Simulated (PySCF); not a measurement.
# CI⁺: changing the method, part 3 of 3

PySCF 2.14.0; each run moves one setting of the base script, with the edits that it forces.

**7. B3lyp5 (RKS)**

Variant 5 changes functional: none (Hartree–Fock) → b3lyp5; SCF type: RHF → RKS; step after the SCF: mp2 → analyze.

input.py reads:

```python
from pyscf import gto, dft

mol = gto.M(
    atom='C 0 0 0; I 0 0 2.226',
    basis='x2c-svpall',
    charge=1,
    spin=0,
    verbose=4,
)
mf = dft.RKS(mol, xc='b3lyp5')
mf = mf.sfx2c1e()
mf.kernel()
mf.analyze()
print('orbital energies (hartree):', mf.mo_energy[..., max(0, mol.nelec[1]-3):mol.nelec[0]+3].round(4))
```

Command:

```
> OMP_NUM_THREADS=1 python input.py
```

What it wrote:

```text
[... 20 set-up lines left out, the same as in an earlier log ...]
******** <class 'pyscf.x2c.sfx2c1e.sfX2C1eRKS'> ********
method = sfX2C1eRKS
[... 12 set-up lines left out, the same as in an earlier log ...]
XC library pyscf.dft.libxc version 7.0.0
    S. Lehtola, C. Steigemann, M. J.T. Oliveira, and M. A.L. Marques.,  SoftwareX 7, 1–5 (2018)
XC functionals = b3lyp5
    P. A. M. Dirac.,  Math. Proc. Cambridge Philos. Soc. 26, 376 (1930)
    F. Bloch.,  Z. Phys. 57, 545 (1929)
    A. D. Becke.,  Phys. Rev. A 38, 3098 (1988)
    C. Lee, W. Yang, and R. G. Parr.,  Phys. Rev. B 37, 785 (1988)
    B. Miehlich, A. Savin, H. Stoll, and H. Preuss.,  Chem. Phys. Lett. 157, 200 (1989)
    S. H. Vosko, L. Wilk, and M. Nusair.,  Can. J. Phys. 58, 1200 (1980)
radial grids:
    Treutler-Ahlrichs [JCP 102, 346 (1995); DOI:10.1063/1.469408] (M4) radial grids
[... 1 set-up line left out, the same as in an earlier log ...]
becke partition: Becke, JCP 88, 2547 (1988); DOI:10.1063/1.454033
pruning grids: <function nwchem_prune>
grids dens level: 3
symmetrized grids: False
atomic radii adjust function: <function treutler_atomic_radii_adjust>
small_rho_cutoff = 0
[... 6 set-up lines left out, the same as in an earlier log ...]
tot grids = 36080
init E= -7152.54848490786
  HOMO = -0.295126354944895  LUMO = -0.13620311057805  gap/eV = 4.32452
cycle= 1 E= -7152.19732204365  delta_E= 0.351  |g|= 0.644  |ddm|= 1.64
  HOMO = -0.751021009640852  LUMO = -0.46034084136384  gap/eV = 7.90981
cycle= 2 E= -7147.54779386632  delta_E= 4.65  |g|= 3.13  |ddm|=  3.8
  HOMO = -0.581072053903369  LUMO = -0.46919666920438  gap/eV = 3.04428
cycle= 3 E= -7152.32412114726  delta_E= -4.78  |g|= 0.498  |ddm|= 3.01
  HOMO = -0.576507365116064  LUMO = -0.451189636332244  gap/eV = 3.41007
cycle= 4 E= -7152.37880300019  delta_E= -0.0547  |g|= 0.282  |ddm|= 0.242
  HOMO = -0.576774728622624  LUMO = -0.441373049507059  gap/eV = 3.68447
cycle= 5 E= -7152.39758280558  delta_E= -0.0188  |g|= 0.148  |ddm|= 0.153
  HOMO = -0.570758227345193  LUMO = -0.429182622188955  gap/eV = 3.85247
cycle= 6 E= -7152.40532345772  delta_E= -0.00774  |g|= 0.00651  |ddm|= 0.161
  HOMO = -0.57016954516114  LUMO = -0.428867480850451  gap/eV = 3.84503
cycle= 7 E= -7152.40533738494  delta_E= -1.39e-05  |g|= 0.000664  |ddm|= 0.00876
  HOMO = -0.570295516547433  LUMO = -0.428939405198202  gap/eV = 3.84650
cycle= 8 E= -7152.40533722349  delta_E= 1.61e-07  |g|= 0.000973  |ddm|= 0.00214
  HOMO = -0.57028263081708  LUMO = -0.428986480001821  gap/eV = 3.84486
cycle= 9 E= -7152.40533755824  delta_E= -3.35e-07  |g|= 7.05e-05  |ddm|= 0.00114
  HOMO = -0.570289489713402  LUMO = -0.428988627311213  gap/eV = 3.84499
cycle= 10 E= -7152.40533756006  delta_E= -1.82e-09  |g|= 1.4e-05  |ddm|= 0.000112
  HOMO = -0.570288998141409  LUMO = -0.428988734167978  gap/eV = 3.84498
cycle= 11 E= -7152.40533756013  delta_E= -6.46e-11  |g|= 2.77e-06  |ddm|= 1.34e-05
  HOMO = -0.57028875595339  LUMO = -0.428989528612688  gap/eV = 3.84495
Extra cycle  E= -7152.40533756006  delta_E= 7e-11  |g|= 1.48e-05  |ddm|= 1.93e-05
converged SCF energy = -7152.40533756006
**** SCF Summaries ****
Total Energy =                       -7152.405337560055159
Nuclear Repulsion Energy =              75.596744417142872
One-electron Energy =                -9933.429686415558535
Two-electron Energy =                 2705.427604438360504
Two-electron Coulomb Energy =         2893.291484929515264
DFT Exchange-Correlation Energy =     -187.863880491154532
HOMO-LUMO gap [eV] =                     3.844947819495571
**** MO energy ****
MO #1   energy= -1213.10967343222  occ= 2
MO #2   energy= -188.474241296946  occ= 2
MO #3   energy= -169.356225852679  occ= 2
MO #4   energy= -169.355300683424  occ= 2
MO #5   energy= -169.355300683418  occ= 2
MO #6   energy= -38.6440974202721  occ= 2
MO #7   energy= -32.3979291754488  occ= 2
MO #8   energy= -32.3951426508399  occ= 2
MO #9   energy= -32.3951426508325  occ= 2
MO #10  energy= -22.9595448511934  occ= 2
MO #11  energy= -22.9588304316494  occ= 2
MO #12  energy= -22.9588304316432  occ= 2
MO #13  energy= -22.9568579342081  occ= 2
MO #14  energy= -22.9568577773008  occ= 2
MO #15  energy= -10.6699167703546  occ= 2
MO #16  energy= -7.18302057547305  occ= 2
MO #17  energy= -5.20221163947844  occ= 2
MO #18  energy= -5.19439352480699  occ= 2
MO #19  energy= -5.19439352479029  occ= 2
MO #20  energy= -2.26623964607401  occ= 2
MO #21  energy= -2.2632224129675   occ= 2
MO #22  energy= -2.26322241288357  occ= 2
MO #23  energy= -2.25627027249865  occ= 2
MO #24  energy= -2.25626965285996  occ= 2
MO #25  energy= -1.01499036443305  occ= 2
MO #26  energy= -0.840519156171572 occ= 2
MO #27  energy= -0.598407303008094 occ= 2
MO #28  energy= -0.570288755989026 occ= 2
MO #29  energy= -0.57028875595339  occ= 2
MO #30  energy= -0.428989528612688 occ= 0
MO #31  energy= -0.428989528598221 occ= 0
MO #32  energy= -0.334478024140771 occ= 0
MO #33  energy= -0.0199746895126796 occ= 0
MO #34  energy= 0.0726816635997665 occ= 0
MO #35  energy= 0.0726816636074501 occ= 0
MO #36  energy= 0.0808963941255067 occ= 0
MO #37  energy= 0.0808965470247267 occ= 0
MO #38  energy= 0.14976024850126   occ= 0
MO #39  energy= 0.174853901122904  occ= 0
MO #40  energy= 0.228959980372428  occ= 0
MO #41  energy= 0.228959980393059  occ= 0
MO #42  energy= 0.304753575349246  occ= 0
MO #43  energy= 0.304753575362575  occ= 0
MO #44  energy= 0.319839623229834  occ= 0
MO #45  energy= 0.443456675115343  occ= 0
MO #46  energy= 1.35534368875663   occ= 0
MO #47  energy= 1.35534471713934   occ= 0
MO #48  energy= 1.39882229263909   occ= 0
MO #49  energy= 1.39882229265388   occ= 0
MO #50  energy= 1.61606570923341   occ= 0
 ** Mulliken pop on meta-lowdin orthogonal AOs  **
 ** Mulliken pop  **
pop of  0 C 1s            1.99994
pop of  0 C 2s            1.94002
pop of  0 C 3s            0.00327
pop of  0 C 2px           0.39106
pop of  0 C 2py           0.39106
pop of  0 C 2pz           0.96756
pop of  0 C 3px           0.00000
pop of  0 C 3py           0.00000
pop of  0 C 3pz           0.00297
pop of  0 C 3dxy          0.00000
pop of  0 C 3dyz          0.00069
pop of  0 C 3dz^2         0.00293
pop of  0 C 3dxz          0.00069
pop of  0 C 3dx2-y2       0.00000
pop of  1 I 1s            2.00000
pop of  1 I 2s            2.00000
pop of  1 I 3s            2.00000
pop of  1 I 4s            2.00000
pop of  1 I 5s            1.93737
pop of  1 I 6s            0.00741
pop of  1 I 2px           2.00000
pop of  1 I 2py           2.00000
pop of  1 I 2pz           2.00000
pop of  1 I 3px           2.00000
pop of  1 I 3py           2.00000
pop of  1 I 3pz           1.99999
pop of  1 I 4px           2.00000
pop of  1 I 4py           2.00000
pop of  1 I 4pz           1.99999
pop of  1 I 5px           1.60002
pop of  1 I 5py           1.60002
pop of  1 I 5pz           1.12092
pop of  1 I 6px           0.00499
pop of  1 I 6py           0.00499
pop of  1 I 6pz           0.01127
pop of  1 I 3dxy          2.00000
pop of  1 I 3dyz          2.00000
pop of  1 I 3dz^2         1.99999
pop of  1 I 3dxz          2.00000
pop of  1 I 3dx2-y2       2.00000
pop of  1 I 4dxy          2.00000
pop of  1 I 4dyz          1.99999
pop of  1 I 4dz^2         1.99992
pop of  1 I 4dxz          1.99999
pop of  1 I 4dx2-y2       2.00000
pop of  1 I 5dxy          0.00000
pop of  1 I 5dyz          0.00326
pop of  1 I 5dz^2         0.00644
pop of  1 I 5dxz          0.00326
pop of  1 I 5dx2-y2       0.00000
 ** Mulliken atomic charges  **
charge of    0C =      0.29981
charge of    1I =      0.70019
Dipole moment(X, Y, Z, Debye): -0.00000, -0.00000,  7.98290
orbital energies (hartree): [-0.5984 -0.5703 -0.5703 -0.429  -0.429  -0.3345]
```

Run time: 2.7 s. Hardware: 1 thread of Intel Xeon Platinum 8559C, shared host; peak memory 0.2 GiB.

This run: E(SCF) = -7152.405338 Eh, 11 cycles.

**8. Side by side**

The summary covers parts 1 to 3.

```
                run  E(SCF) (hartree)  from base (eV)  cycles  gap (eV)                           after the SCF
               base      -7149.401627               0      11     10.18  MP2 correlation -5.904 eV, core frozen
          SCF alone      -7149.401627          0.0000      11     10.18                                     n/a
population analysis      -7149.401627          0.0000      11     10.18                                     n/a
                UHF      -7149.401627          0.0000      14     10.18  MP2 correlation -5.904 eV, core frozen
              CASCI      -7149.401627          0.0000      11     10.18             CASCI correlation -0.001 eV
       b3lyp5 (RKS)      -7152.405338  not comparable      11      3.84                                     n/a
```

Wall time on 1 thread of Intel Xeon Platinum 8559C, shared host, start-up included: base 1.2 s; SCF alone 1.1 s; population analysis 1.2 s; UHF 1.3 s; CASCI 1.4 s; b3lyp5 (RKS) 2.7 s.

**Reading.** With UHF the SCF ends at the base energy. Total energies of different functionals can't be compared with each other; differences within one functional can. The base needs 11 cycles and the run with UHF needs 14.
